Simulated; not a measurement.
# C2H10AlNSi: reading failed and doubtful runs

3 inputs were typed for C2H10AlNSi. Each is run as it stands; the log then has to tell whether the result can be used.

Computed with an electronic-structure code, Gaussian basis. Level: the settings change from run to run.

### Step 1. The geometry

An earlier PBE0-D4 in a triple-zeta def2 set relaxation fixed the geometry.

15 atoms, charge 0, spin multiplicity 1.

Atoms are counted from 1 here; the program's logs count them from 0.

Bond lengths: C1–Al2 1.960 Å, C1–H6 1.095 Å, C1–H7 1.094 Å, C1–H8 1.095 Å, Al2–Si3 2.453 Å, Al2–C4 1.956 Å, Al2–N5 2.006 Å, Si3–H9 1.498 Å, Si3–H10 1.495 Å, Si3–H11 1.494 Å, C4–N5 1.523 Å, C4–H12 1.088 Å, C4–H13 1.087 Å, N5–H14 1.010 Å, N5–H15 1.011 Å. Angles: Al2–C1–H6 112.0°, Al2–C1–H7 111.9°, Al2–C1–H8 111.0°, H6–C1–H7 107.8°, H6–C1–H8 107.0°, H7–C1–H8 106.8°, C1–Al2–Si3 124.9°, C1–Al2–C4 119.7°, C1–Al2–N5 112.8°, Si3–Al2–C4 115.2°, Si3–Al2–N5 107.8°, C4–Al2–N5 45.2°, Al2–Si3–H9 110.8°, Al2–Si3–H10 114.5°, Al2–Si3–H11 113.5°, H9–Si3–H10 105.8°, H9–Si3–H11 105.7°, H10–Si3–H11 105.9° and more.

### Step 2. Input 1

File in.yaml:

```yaml
crystal:
  periodic: [false, false, false]
  atoms:
    - {symbol: C, position_ang: [-1.353683, 0.250060, 0.779468]}
    - {symbol: Al, position_ang: [0.047807, -0.291845, 0.215494]}
    - {symbol: Si, position_ang: [1.396180, 0.514534, 0.598308]}
    - {symbol: C, position_ang: [-0.143120, -0.806817, -0.621699]}
    - {symbol: N, position_ang: [-0.196387, 0.034797, -1.169160]}
    - {symbol: H, position_ang: [-1.818689, -0.031421, 0.545637]}
    - {symbol: H, position_ang: [-1.342151, 1.234522, 1.005841]}
    - {symbol: H, position_ang: [-0.991880, -0.076806, 1.481931]}
    - {symbol: H, position_ang: [1.821968, 0.379909, -0.268097]}
    - {symbol: H, position_ang: [1.542876, 1.398218, 0.996019]}
    - {symbol: H, position_ang: [1.750931, 0.085319, 1.349543]}
    - {symbol: H, position_ang: [-0.916046, -1.332131, -0.703758]}
    - {symbol: H, position_ang: [0.364526, -1.147404, -0.927630]}
    - {symbol: H, position_ang: [0.158919, 0.173069, -1.490450]}
    - {symbol: H, position_ang: [-0.617862, 0.210894, -1.442281]}
basis:
  gaussian: {orbitals: aug-cc-pVDZ, final_grid: {core_spheres: 20, valence_spheres: 16, degree: 47}}
magnetization: {spin_polarized: true, initial_magnetization: 2}
hamiltonian: {xc: {name: B3LYP}}
```

Launch:

```bash
> dft run in.yaml --threads 4 --pin off --events-out ev --progress --plain --max-ram 10444MiB
```

Log:

```text
Functional definition: B3LYP
  name "B3LYP"
  cite "Stephens, Devlin, Chabalowski & Frisch, J. Phys. Chem. 98, 11623 (1994) doi:10.1021/j100096a001"
  cite "Becke, Phys. Rev. A 38, 3098 (1988) doi:10.1103/PhysRevA.38.3098"
  cite "Lee, Yang & Parr, Phys. Rev. B 37, 785 (1988) doi:10.1103/PhysRevB.37.785"
  cite "Vosko, Wilk & Nusair, Can. J. Phys. 58, 1200 (1980) doi:10.1139/p80-159"
  parameter a0 = 0.2
  parameter ax = 0.72
  parameter ac = 0.81
  exchange = (1 - a0 - ax)*slater_x + ax*b88_x + a0*exact_x
  correlation = (1 - ac)*vwn_rpa_c + ac*lyp_c
2028 factors; their error is unknown
mean field evaluation 1: about -18005.6320 eV, gradient 1.1e2 eV
mean field evaluation 2: about -17802.0725 eV, gradient 2.0e2 eV
mean field evaluation 4: about -18051.4153 eV, gradient 3.1e1 eV
mean field evaluation 8: about -18057.0279 eV, gradient 1.5e0 eV
mean field evaluation 16: about -18057.1220 eV, gradient 2.2e-2 eV
mean field evaluation 32: about -18056.9779 eV, gradient 1.6e0 eV
mean field -18057.12204752 eV, -663.5869956894 hartree, gradient 1.8e-5 eV, S^2 2.003258; 9 other end points of the search recorded, 0 dependent functions left out
reference -18057.12231504 eV, -663.5870055206 hartree; 29, 27 occupied and 184, 186 virtual orbitals, 2028 factors
Total energy: -18057.12231504 eV, -663.5870055206 hartree
```

Run time: 11 s. Hardware: 4 threads of AMD EPYC 9R45, shared host; peak memory 1.2 GiB.

What is wrong: It ended without an error, which proves nothing about the input. The geometry is squeezed well below its size. The shortest distance is 0.50 Å (N5–H14), against 1.01 Å in the relaxed molecule. It also asks for charge 0 and multiplicity 3, another species or state than the molecule above. Its coordinates are also moved off the relaxed structure (shortest distance 0.50 Å, against 1.01 Å), and have to be restored too. Its energy is no property of the relaxed molecule. Fix: use the relaxed coordinates, and set charge and spin to those of the species named.

### Step 3. Input 2

File in.yaml:

```yaml
crystal:
  periodic: [false, false, false]
  atoms:
    - {symbol: C, position_ang: [-3.900941, 0.786909, 2.865132]}
    - {symbol: Al, position_ang: [-0.294702, -0.254717, 0.744031]}
    - {symbol: Si, position_ang: [4.625290, 1.634663, 1.905598]}
    - {symbol: C, position_ang: [-0.435775, -3.208637, -2.382528]}
    - {symbol: N, position_ang: [-0.787487, -0.123465, -3.639975]}
    - {symbol: H, position_ang: [-5.873793, 0.017828, 1.718579]}
    - {symbol: H, position_ang: [-4.107686, 3.164724, 3.173856]}
    - {symbol: H, position_ang: [-3.929000, -0.206290, 5.059144]}
    - {symbol: H, position_ang: [6.619507, 1.390881, -0.707170]}
    - {symbol: H, position_ang: [4.695084, 4.800365, 2.791798]}
    - {symbol: H, position_ang: [6.125039, -0.010981, 4.324044]}
    - {symbol: H, position_ang: [-2.401402, -4.504577, -2.811029]}
    - {symbol: H, position_ang: [1.484119, -4.289887, -3.310162]}
    - {symbol: H, position_ang: [0.864337, 0.475893, -5.001251]}
    - {symbol: H, position_ang: [-2.730771, 0.215752, -4.665390]}
basis:
  gaussian: {orbitals: cc-pVTZ-DK, fitting: {mean_field: cc-pVTZ-jkfit}}
hamiltonian: {xc: {name: B97}}
```

The command is unchanged.

Log:

```text
Functional definition: B97
  name "B97"
  cite "Becke, J. Chem. Phys. 107, 8554 (1997) doi:10.1063/1.475007"
  parameter cx = 0.1943
  parameter cx0 = 0.8094
  parameter cx1 = 0.5073
  parameter cx2 = 0.7481
  parameter css0 = 0.1737
  parameter css1 = 2.3487
  parameter css2 = -2.4868
  parameter cos0 = 0.9454
  parameter cos1 = 0.7471
  parameter cos2 = -4.5961
  exchange = spin_sum(e_x_unif_s*poly(b97_u_x, cx0, cx1, cx2)) + cx*exact_x
  correlation = spin_sum(e_c_pw_same_spin*poly(b97_u_same, css0, css1, css2))
      + integral(e_c_pw_opposite_spin*poly(b97_u_opposite, cos0, cos1, cos2))
779 factors; integrals over basis functions are off by at most 8.0e-1 eV
mean field evaluation 1: about -18147.0772 eV, gradient 8.5e1 eV
mean field evaluation 2: about -17578.6476 eV, gradient 2.0e2 eV
mean field evaluation 4: about -17938.3308 eV, gradient 1.5e2 eV
mean field evaluation 8: about -18173.6228 eV, gradient 5.8e0 eV
mean field evaluation 16: about -18174.8804 eV, gradient 2.6e-5 eV
mean field evaluation 32: about -18167.3374 eV, gradient 2.9e1 eV
mean field evaluation 64: about -18169.8581 eV, gradient 1.6e1 eV
mean field evaluation 96: about -18174.7213 eV, gradient 3.2e0 eV
mean field -18174.88041496 eV, -667.9145358732 hartree, gradient 2.9e-5 eV, S^2 0.000000; 6 other end points of the search recorded, 0 dependent functions left out
reference -18174.88048763 eV, -667.9145385439 hartree; 28, 28 occupied and 270, 270 virtual orbitals, 779 factors
Total energy: -18174.88048763 eV, -667.9145385439 hartree
Relativity: scalar
```

Run time: 10 s. Hardware: 4 threads of AMD EPYC 9R45, shared host; peak memory 0.69 GiB.

What is wrong: The run converged, but a converged run isn't a right one. The geometry is stretched to more than twice its size. The shortest distance is 2.22 Å (N5–H14), against 1.01 Å in the relaxed molecule. Its energy is no property of the relaxed molecule. Cure: use the relaxed coordinates.

### Step 4. Input 3

File in.yaml:

```yaml
crystal:
  periodic: [false, false, false]
  atoms:
    - {symbol: C, position_ang: [-3.350779, 0.675928, 2.461053]}
    - {symbol: Al, position_ang: [-0.253140, -0.218794, 0.639098]}
    - {symbol: Si, position_ang: [3.972970, 1.404121, 1.636845]}
    - {symbol: C, position_ang: [-0.374316, -2.756112, -2.046512]}
    - {symbol: N, position_ang: [-0.676426, -0.106052, -3.126618]}
    - {symbol: H, position_ang: [-5.045393, 0.015314, 1.476202]}
    - {symbol: H, position_ang: [-3.528366, 2.718393, 2.726237]}
    - {symbol: H, position_ang: [-3.374880, -0.177196, 4.345637]}
    - {symbol: H, position_ang: [5.685936, 1.194720, -0.607436]}
    - {symbol: H, position_ang: [4.032921, 4.123354, 2.398062]}
    - {symbol: H, position_ang: [5.261205, -0.009432, 3.714210]}
    - {symbol: H, position_ang: [-2.062724, -3.869282, -2.414580]}
    - {symbol: H, position_ang: [1.274809, -3.684871, -2.843319]}
    - {symbol: H, position_ang: [0.742437, 0.408777, -4.295908]}
    - {symbol: H, position_ang: [-2.345642, 0.185323, -4.007415]}
basis:
  gaussian: {orbitals: cc-pVTZ}
total_charge: -1
magnetization: {spin_polarized: true, initial_magnetization: 1}
hamiltonian: {xc: {name: PBE-QIDH}}
output: {forces: true}
```

Same command.

Log:

```text
Functional definition: PBE-QIDH
  name "PBE-QIDH"
  cite "Brémond, Sancho-García, Pérez-Jiménez & Adamo, J. Chem. Phys. 141, 031101 (2014) doi:10.1063/1.4890314"
  cite "Perdew, Burke & Ernzerhof, Phys. Rev. Lett. 77, 3865 (1996) doi:10.1103/PhysRevLett.77.3865"
  parameter a = 3^(-1/3)
  parameter c = 1/3
  exchange = (1 - a)*pbe_x + a*exact_x
  correlation = (1 - c)*pbe_c + c*(mp2_os + mp2_ss)
1642 factors; integrals over basis functions are off by at most 1.2e-3 eV
mean field evaluation 1: about -18120.4031 eV, gradient 3.0e1 eV
mean field evaluation 2: about -18120.4054 eV, gradient 3.0e1 eV
mean field evaluation 4: about -18126.1938 eV, gradient 2.4e1 eV
mean field evaluation 8: about -18132.4515 eV, gradient 2.7e0 eV
mean field evaluation 16: about -18138.8779 eV, gradient 7.1e-1 eV
mean field evaluation 32: about -18139.1776 eV, gradient 1.1e-4 eV
mean field evaluation 64: about -18139.1271 eV, gradient 8.0e-3 eV
mean field evaluation 96: about -18138.9565 eV, gradient 1.6e0 eV
mean field evaluation 128: about -18139.1065 eV, gradient 1.1e-4 eV
mean field evaluation 160: about -18136.1566 eV, gradient 8.5e0 eV
mean field evaluation 192: about -18138.9345 eV, gradient 1.5e0 eV
mean field evaluation 224: about -18097.4625 eV, gradient 2.8e1 eV
mean field -18139.17762946 eV, -666.6024827064 hartree, gradient 4.1e-6 eV, S^2 7.719564; 9 other end points of the search recorded, 0 dependent functions left out
13 core orbitals not correlated: weight in the atoms' cores, before any rotation towards them, 1.000 or more for the frozen orbitals, at most 0.000 for the correlated occupied ones
reference -18139.17765838 eV, -666.6024837691 hartree; 16, 15 occupied and 269, 270 virtual orbitals, 1642 factors
second order -15.42420894 eV of doubles, -0.00000000 eV of singles
the calculation of the forces begins
Total energy: -18144.31906136 eV, -666.7914268436 hartree
Atom 0 at    -3.350779     0.675928     2.461053 Å, force    -0.676828     0.208522     0.472546 eV/Å
Atom 1 at    -0.253140    -0.218794     0.639098 Å, force    -0.789422    -0.399595    -0.268951 eV/Å
Atom 2 at     3.972970     1.404121     1.636845 Å, force     0.818354     0.309772     0.197422 eV/Å
Atom 3 at    -0.374316    -2.756112    -2.046512 Å, force    -0.025857    -0.761421    -0.454957 eV/Å
Atom 4 at    -0.676426    -0.106052    -3.126618 Å, force    -0.127628     0.295238    -1.093355 eV/Å
Atom 5 at    -5.045393     0.015314     1.476202 Å, force     1.339509     0.569474     0.850829 eV/Å
Atom 6 at    -3.528366     2.718393     2.726237 Å, force     0.109408    -1.695135    -0.192515 eV/Å
Atom 7 at    -3.374880    -0.177196     4.345637 Å, force    -0.017430     0.730281    -1.541192 eV/Å
Atom 8 at     5.685936     1.194720    -0.607436 Å, force    -0.433618     0.029784     0.491719 eV/Å
Atom 9 at     4.032921     4.123354     2.398062 Å, force    -0.061696    -0.669015    -0.190301 eV/Å
Atom 10 at     5.261205    -0.009432     3.714210 Å, force    -0.357477     0.320969    -0.503497 eV/Å
Atom 11 at    -2.062724    -3.869282    -2.414580 Å, force     1.438927     0.885486     0.276985 eV/Å
Atom 12 at     1.274809    -3.684871    -2.843319 Å, force    -1.392994     0.747769     0.660708 eV/Å
Atom 13 at     0.742437     0.408777    -4.295908 Å, force    -0.986327    -0.359968     0.741856 eV/Å
Atom 14 at    -2.345642     0.185323    -4.007415 Å, force     1.163078    -0.212162     0.552703 eV/Å
Dipole moment:     3.029830     1.330182     0.068180 e Å
```

Run time: 42 s. Hardware: 4 threads of AMD EPYC 9R45, shared host; peak memory 1.6 GiB.

**Diagnosis.** It ended without an error, which proves nothing about the input. The coordinates are in bohr but typed as ångström. The shortest distance is 1.91 Å (N5–H14), against 1.01 Å in the relaxed molecule. It also asks for charge -1 and multiplicity 2, another species or state than the molecule above. Its energy is no property of the relaxed molecule. Cure: take the coordinates from the file in ångström, and set charge and spin to those of the species named.

### Step 5. How the tries ended

```
input              level      ended                                                  cause  time
    1  B3LYP/aug-cc-pVDZ  converged           the geometry is squeezed well below its size  11 s
    2     B97/cc-pVTZ-DK  converged  the geometry is stretched to more than twice its size  10 s
    3   PBE-QIDH/cc-pVTZ  converged      the coordinates are in bohr but typed as ångström  42 s
```

**Reading.** 3 converged. The dangerous case is the input that converges on a wrong geometry, charge, spin, basis or grid: often only a look at the input shows it.
